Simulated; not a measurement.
# CH₃Ga (triplet): correlated methods under varied settings at distance C1–Ga2 = 4.361 Å

What do other methods and options give for CH₃Ga (triplet) at this geometry, and how long do they take?

Method: the settings change from run to run; program: unnamed code, Gaussian basis.

24 further runs of the same task are left out: 4 for a known fault of the program, 1 for a mislabelled method, 15 that didn't finish, 4 set aside as unsound or not needed.

## 1. The system

The geometry derives from a PBE0/def2-TZVP stationary point (not a proven minimum). One bond is set to the value named and the two fragments are kept rigid. No spin-orbit coupling is included. The filled d shell of Ga may be among the frozen orbitals whatever the setting's name suggests; the logs give the count.

5 atoms, charge 0, spin multiplicity 3.

Atoms are counted from 1 here; the program's logs count them from 0.

Bond lengths: C1–H3 1.090 Å, C1–H4 1.087 Å, Ga2–H5 1.596 Å. Angles: H3–C1–H4 113.7°.

As a file:

```xyz
5

C     0.00000    0.20576    3.62870
Ga    0.00000   -0.06107   -0.72413
H     0.00000    1.15641    4.16150
H     0.00000   -0.66236    4.28257
H     0.00000    1.27828   -1.59300
```

## 2. CASSCF(2,4)/cc-pVDZ

The input, in.yaml:

```yaml
crystal:
  periodic: [false, false, false]
  atoms:
    - {symbol: C, position_ang: [0.000000, 0.205762, 3.628697]}
    - {symbol: Ga, position_ang: [0.000000, -0.061067, -0.724132]}
    - {symbol: H, position_ang: [0.000000, 1.156411, 4.161502]}
    - {symbol: H, position_ang: [0.000000, -0.662365, 4.282570]}
    - {symbol: H, position_ang: [0.000000, 1.278282, -1.593000]}
basis:
  gaussian: {orbitals: cc-pVDZ}
magnetization: {spin_polarized: false, initial_magnetization: 2}
correlation: {active_space: {window: {electrons: 2, orbitals: 4}}}
scf: {lower_state_search: off}
```

Command:

```bash
dft run in.yaml --threads 1 --pin off --events-out ev --progress --plain --max-ram 2393MiB
```

What it wrote:

```text
Functional definition: HF
  name "HF"
  cite "Fock, Z. Phys. 61, 126 (1930) doi:10.1007/BF01340294"
  parent pbe
  exchange = exact_x
  correlation = 0
these checks for a lower state are left out or cut short: stability, starts, cluster_reference, orbital_swaps, neighbouring_geometries, increment
586 factors; integrals over basis functions are off by at most 1.3e-3 eV
mean field evaluation 1: about -53399.8881 eV, gradient 2.4e1 eV
mean field evaluation 2: about -53399.8896 eV, gradient 2.4e1 eV
mean field evaluation 4: about -53401.2402 eV, gradient 1.5e1 eV
mean field evaluation 8: about -53403.3865 eV, gradient 1.1e1 eV
mean field evaluation 16: about -53407.3126 eV, gradient 5.9e-3 eV
mean field -53407.31262730 eV, -1962.6825382767 hartree, gradient 6.8e-6 eV, S^2 2.000000; 0 other end points of the search recorded, 0 dependent functions left out
reference -53407.31262730 eV, -1962.6825382767 hartree; 21, 19 occupied and 35, 37 virtual orbitals, 586 factors
state -53407.41651782 eV, -1962.6863561828 hartree
Total energy: -53407.41651782 eV, -1962.6863561828 hartree
Checks for a lower state left out: stability, starts, cluster_reference, orbital_swaps, neighbouring_geometries, increment
```

Run time: 1.8 s. Hardware: 1 thread of Intel Xeon Platinum 8488C, shared host.

From the report: 16 determinants; active occupations 1.00, 1.00, 0.00, 0.00.

## 3. CCSD(T) on ROHF/cc-pVDZ

Edit in.yaml of step 2 so:

```diff
@@ -11,3 +11,2 @@
 magnetization: {spin_polarized: false, initial_magnetization: 2}
-correlation: {active_space: {window: {electrons: 2, orbitals: 4}}}
-scf: {lower_state_search: off}
+correlation: {method: ccsd_t, electrons: outside_noble_gas, diis_vectors: 2}
```

The command is unchanged.

What it wrote, shortened:

```text
Functional definition: HF
  name "HF"
  cite "Fock, Z. Phys. 61, 126 (1930) doi:10.1007/BF01340294"
  parent pbe
[...]
586 factors; integrals over basis functions are off by at most 1.3e-3 eV
[...]
mean field -53407.31262730 eV, -1962.6825382767 hartree, gradient 6.8e-6 eV, S^2 2.000000; 2 other end points of the search recorded, 0 dependent functions left out
[...]
determinant -53407.31262730 eV, -1962.6825382767 hartree, with singles and doubles -53412.41417076 eV, -1962.8700165408 hartree
determinant -53404.89961682 eV, -1962.5938617770 hartree, with singles and doubles -53409.99782346 eV, -1962.7812174154 hartree
determinant -53404.73253818 eV, -1962.5877217501 hartree, with singles and doubles -53409.85310960 eV, -1962.7758992791 hartree
15 core orbitals not correlated: weight in the atoms' cores, before any rotation towards them, 0.999 or more for the frozen orbitals, at most 0.001 for the correlated occupied ones
reference -53407.31262730 eV, -1962.6825382767 hartree; 6, 4 occupied and 35, 37 virtual orbitals, 586 factors
second order -3.94049938 eV of doubles, -0.06276680 eV of singles
cycle   1  -5.10144109 eV  change    1.0e-4 eV  update   4.7e-4
[...]
cycle  10  -5.10152089 eV  change    4.2e-6 eV  update   9.8e-6
perturbative correction -0.07330887 eV, -0.0026940514 hartree
Total energy: -53412.48745706 eV, -1962.8727097627 hartree
```

Run time: 8 s. Hardware: 1 thread of Intel Xeon Platinum 8488C, shared host.

From the report: correlation -5.1748 eV; T1 0.016; largest double amplitude 0.08.

## 4. NEVPT4(SD)(2,4)/STO-3G

Edit in.yaml of step 3 so:

```diff
@@ -9,4 +9,4 @@
 basis:
-  gaussian: {orbitals: cc-pVDZ}
+  gaussian: {orbitals: STO-3G}
 magnetization: {spin_polarized: false, initial_magnetization: 2}
-correlation: {method: ccsd_t, electrons: outside_noble_gas, diis_vectors: 2}
+correlation: {method: fic_nevpt4_sd, electrons: all, active_space: {window: {electrons: 2, orbitals: 4}, states: [{multiplicity: 3, weights: [1, 1, 1, 1]}]}}
```

The command is unchanged.

What it wrote, shortened:

```text
Functional definition: HF
  name "HF"
  cite "Fock, Z. Phys. 61, 126 (1930) doi:10.1007/BF01340294"
  parent pbe
[...]
309 factors; integrals over basis functions are off by at most 3.7e-8 eV
[...]
mean field -52786.93263967 eV, -1939.8839942398 hartree, gradient 5.6e-6 eV, S^2 2.000000; 23 other end points of the search recorded, 0 dependent functions left out
reference -52786.93263967 eV, -1939.8839942398 hartree; 21, 19 occupied and 5, 7 virtual orbitals, 309 factors
state -52785.00345874 eV, -1939.8130981483 hartree
state -52784.96550239 eV, -1939.8117032783 hartree
state -52777.45692696 eV, -1939.5357682206 hartree
state -52777.28375062 eV, -1939.5294041074 hartree
state -52785.00345874 eV, -1939.8130981483 hartree; corrected -52788.56349678 eV, -1939.9439271333 hartree
state -52784.96550239 eV, -1939.8117032783 hartree; corrected -52788.50606884 eV, -1939.9418166954 hartree
state -52777.45692696 eV, -1939.5357682206 hartree; corrected -52780.54796714 eV, -1939.6493618521 hartree
state -52777.28375062 eV, -1939.5294041074 hartree; corrected -52788.84258089 eV, -1939.9541832849 hartree
WARN: the results are in doubt because a perturber of the state at -52777.45692696 eV, -1939.5357682206 hartree has the amplitude 0.74; its orbitals belong in the active space
Total energy: -52786.61502841 eV, -1939.8723222414 hartree
In doubt: a perturber of the state at -52777.45692696 eV, -1939.5357682206 hartree has the amplitude 0.74; its orbitals belong in the active space
```

Wall time 6.5 s (1 thread of Intel Xeon Platinum 8488C, shared host).

From the report: 8 determinants; active occupations (of the averaged states) 0.75, 0.50, 0.50, 0.25. Mind the lines of doubt at the end of the log.

## 5. CASCI(2,5)/STO-3G

Edit in.yaml of step 4 so:

```diff
@@ -11,2 +11,3 @@
 magnetization: {spin_polarized: false, initial_magnetization: 2}
-correlation: {method: fic_nevpt4_sd, electrons: all, active_space: {window: {electrons: 2, orbitals: 4}, states: [{multiplicity: 3, weights: [1, 1, 1, 1]}]}}
+correlation: {active_space: {window: {electrons: 2, orbitals: 5}, fixed_orbitals: true, states: [{multiplicity: 3, weights: [0.5, 0.5]}], root: 1}}
+output: {forces: true}
```

The command is unchanged.

What it wrote, shortened:

```text
Functional definition: HF
  name "HF"
  cite "Fock, Z. Phys. 61, 126 (1930) doi:10.1007/BF01340294"
  parent pbe
[...]
309 factors; integrals over basis functions are off by at most 3.7e-8 eV
[...]
mean field -52786.93263967 eV, -1939.8839942398 hartree, gradient 1.6e-9 eV, S^2 2.000000; 23 other end points of the search recorded, 0 dependent functions left out
reference -52786.93263967 eV, -1939.8839942398 hartree; 21, 19 occupied and 5, 7 virtual orbitals, 309 factors
state -52786.93263967 eV, -1939.8839942398 hartree
state -52786.56461855 eV, -1939.8704697131 hartree
[...]
Total energy: -52786.56461855 eV, -1939.8704697131 hartree
Atom 0 at     0.000000     0.205762     3.628697 Å, force    -0.000000    -0.078470    -3.147295 eV/Å
Atom 1 at     0.000000    -0.061067    -0.724132 Å, force     0.000000     0.631861    -0.514789 eV/Å
Atom 2 at     0.000000     1.156411     4.161502 Å, force     0.000000     0.284475     1.557568 eV/Å
Atom 3 at     0.000000    -0.662365     4.282570 Å, force     0.000000    -0.184994     1.641654 eV/Å
Atom 4 at     0.000000     1.278282    -1.593000 Å, force    -0.000000    -0.652872     0.462861 eV/Å
Dipole moment:     0.000000     0.260055     0.211335 e Å
```

It took 6 s on 1 thread of Intel Xeon Platinum 8488C, shared host.

From the report: 13 determinants; active occupations (of the averaged states) 1.00, 0.50, 0.50, 0.00, 0.00.

## 6. CASSCF(6,5)/cc-pVDZ

Edit in.yaml of step 5 so:

```diff
@@ -9,5 +9,4 @@
 basis:
-  gaussian: {orbitals: STO-3G}
+  gaussian: {orbitals: cc-pVDZ}
 magnetization: {spin_polarized: false, initial_magnetization: 2}
-correlation: {active_space: {window: {electrons: 2, orbitals: 5}, fixed_orbitals: true, states: [{multiplicity: 3, weights: [0.5, 0.5]}], root: 1}}
-output: {forces: true}
+correlation: {active_space: {window: {electrons: 6, orbitals: 5}}}
```

Launched as before.

What it wrote, shortened:

```text
Functional definition: HF
  name "HF"
  cite "Fock, Z. Phys. 61, 126 (1930) doi:10.1007/BF01340294"
  parent pbe
[...]
586 factors; integrals over basis functions are off by at most 1.3e-3 eV
[...]
mean field -53407.31262730 eV, -1962.6825382767 hartree, gradient 6.8e-6 eV, S^2 2.000000; 0 other end points of the search recorded, 0 dependent functions left out
reference -53407.31262730 eV, -1962.6825382767 hartree; 21, 19 occupied and 35, 37 virtual orbitals, 586 factors
state -53407.80325934 eV, -1962.7005686715 hartree
[...]
Total energy: -53407.80325934 eV, -1962.7005686715 hartree
```

It took 6 s on 1 thread of Intel Xeon Platinum 8488C, shared host.

From the report: 100 determinants; active occupations 2.00, 1.98, 1.00, 1.00, 0.02.

## 7. BCCD(T) on UHF/cc-pVDZ

Edit in.yaml of step 6 so:

```diff
@@ -9,4 +9,5 @@
 basis:
-  gaussian: {orbitals: cc-pVDZ}
-magnetization: {spin_polarized: false, initial_magnetization: 2}
-correlation: {active_space: {window: {electrons: 6, orbitals: 5}}}
+  gaussian: {orbitals: cc-pVDZ, point_charges: [{charge: -1.00, position_ang: [4.954, -0.944, 0.064]}]}
+magnetization: {spin_polarized: true, initial_magnetization: 2}
+correlation: {method: bccd_t, electrons: outside_noble_gas}
+output: {forces: true}
```

The command is unchanged.

What it wrote, shortened:

```text
Functional definition: HF
  name "HF"
  cite "Fock, Z. Phys. 61, 126 (1930) doi:10.1007/BF01340294"
  parent pbe
[...]
586 factors; integrals over basis functions are off by at most 9.9e-4 eV
[...]
mean field -53407.51482873 eV, -1962.6899690422 hartree, gradient 7.4e-7 eV, S^2 2.058886; 17 other end points of the search recorded, 0 dependent functions left out
determinant -53407.51482873 eV, -1962.6899690422 hartree, with singles and doubles -53412.49419003 eV, -1962.8729571946 hartree
determinant -53405.51675088 eV, -1962.6165410353 hartree, with singles and doubles -53410.19904674 eV, -1962.7886122347 hartree
determinant -53405.47469754 eV, -1962.6149956039 hartree, with singles and doubles -53410.15138824 eV, -1962.7868608168 hartree
determinant -53405.29646789 eV, -1962.6084457848 hartree, with singles and doubles -53409.97384362 eV, -1962.7803361727 hartree
[...]
reference -53407.51482873 eV, -1962.6899690422 hartree; 6, 4 occupied and 35, 37 virtual orbitals, 586 factors
second order -3.86847887 eV of doubles, -0.00000000 eV of singles
cycle   1  -4.98518474 eV  change   -5.8e-3 eV  update   7.3e-3
[...]
cycle  18  -4.97814358 eV  change   -1.9e-8 eV  update   9.5e-8
perturbative correction -0.07432539 eV, -0.0027314076 hartree
[...]
Total energy: -53412.56729771 eV, -1962.8756438522 hartree
Atom 0 at     0.000000     0.205762     3.628697 Å, force    -0.044336     0.153277     0.992970 eV/Å
Atom 1 at     0.000000    -0.061067    -0.724132 Å, force    -0.010216    -1.023293     0.652065 eV/Å
Atom 2 at     0.000000     1.156411     4.161502 Å, force     0.015120     0.876220    -0.579008 eV/Å
Atom 3 at     0.000000    -0.662365     4.282570 Å, force     0.020997    -1.019926    -0.423237 eV/Å
Atom 4 at     0.000000     1.278282    -1.593000 Å, force     0.077450     0.983486    -0.616994 eV/Å
Dipole moment:     0.191635    -0.015097     0.148972 e Å
```

It took 26 s on 1 thread of Intel Xeon Platinum 8488C, shared host.

From the report: ⟨S²⟩ of the determinant 2.059 (pure triplet: 2.00); correlation -5.0525 eV; largest double amplitude 0.08.

## 8. The runs in one table

Where basis and cores are those of an earlier UCCSDT(Q)/cc-pVDZ run (-53412.5089 eV), and the state is the same kind, the miss against it is given. † marks a result that the program doubts.

| level | correlated | functions | energy (eV) | from UCCSDT(Q) (meV) | time |
| --- | --- | --- | --- | --- | --- |
| CASSCF(2,4)/cc-pVDZ |  | 56 | -53407.4165 | 5092.4 | 1.8 s |
| CCSD(T) on ROHF/cc-pVDZ | outside noble gas | 56 | -53412.4875 | 21.5 | 8 s |
| NEVPT4(SD)(2,4)/STO-3G (mean of several states) † | all | 26 | -52786.6150 |  | 6.5 s |
| CASCI(2,5)/STO-3G (excited root 1 of an average) |  | 26 | -52786.5646 |  | 6 s |
| CASSCF(6,5)/cc-pVDZ |  | 56 | -53407.8033 | 4705.7 | 6 s |
| BCCD(T) on UHF/cc-pVDZ (beside a point charge) | outside noble gas | 56 | -53412.5673 |  | 26 s |

## 9. Summary of results

| quantity | value |
| --- | --- |
| runs | 6 |
| quickest | CASSCF(2,4)/cc-pVDZ, 1.8 s |
| slowest | BCCD(T) on UHF/cc-pVDZ (beside a point charge), 26 s |

In words: Total energies in different bases, with other cores or another treatment of relativity can't be set against each other. BCCD(T) on UHF/cc-pVDZ (beside a point charge) took 14 times as long as CASSCF(2,4)/cc-pVDZ; the jobs differ in more than the method. Hartree-Fock, CASSCF and CASCI lack dynamic correlation by design.
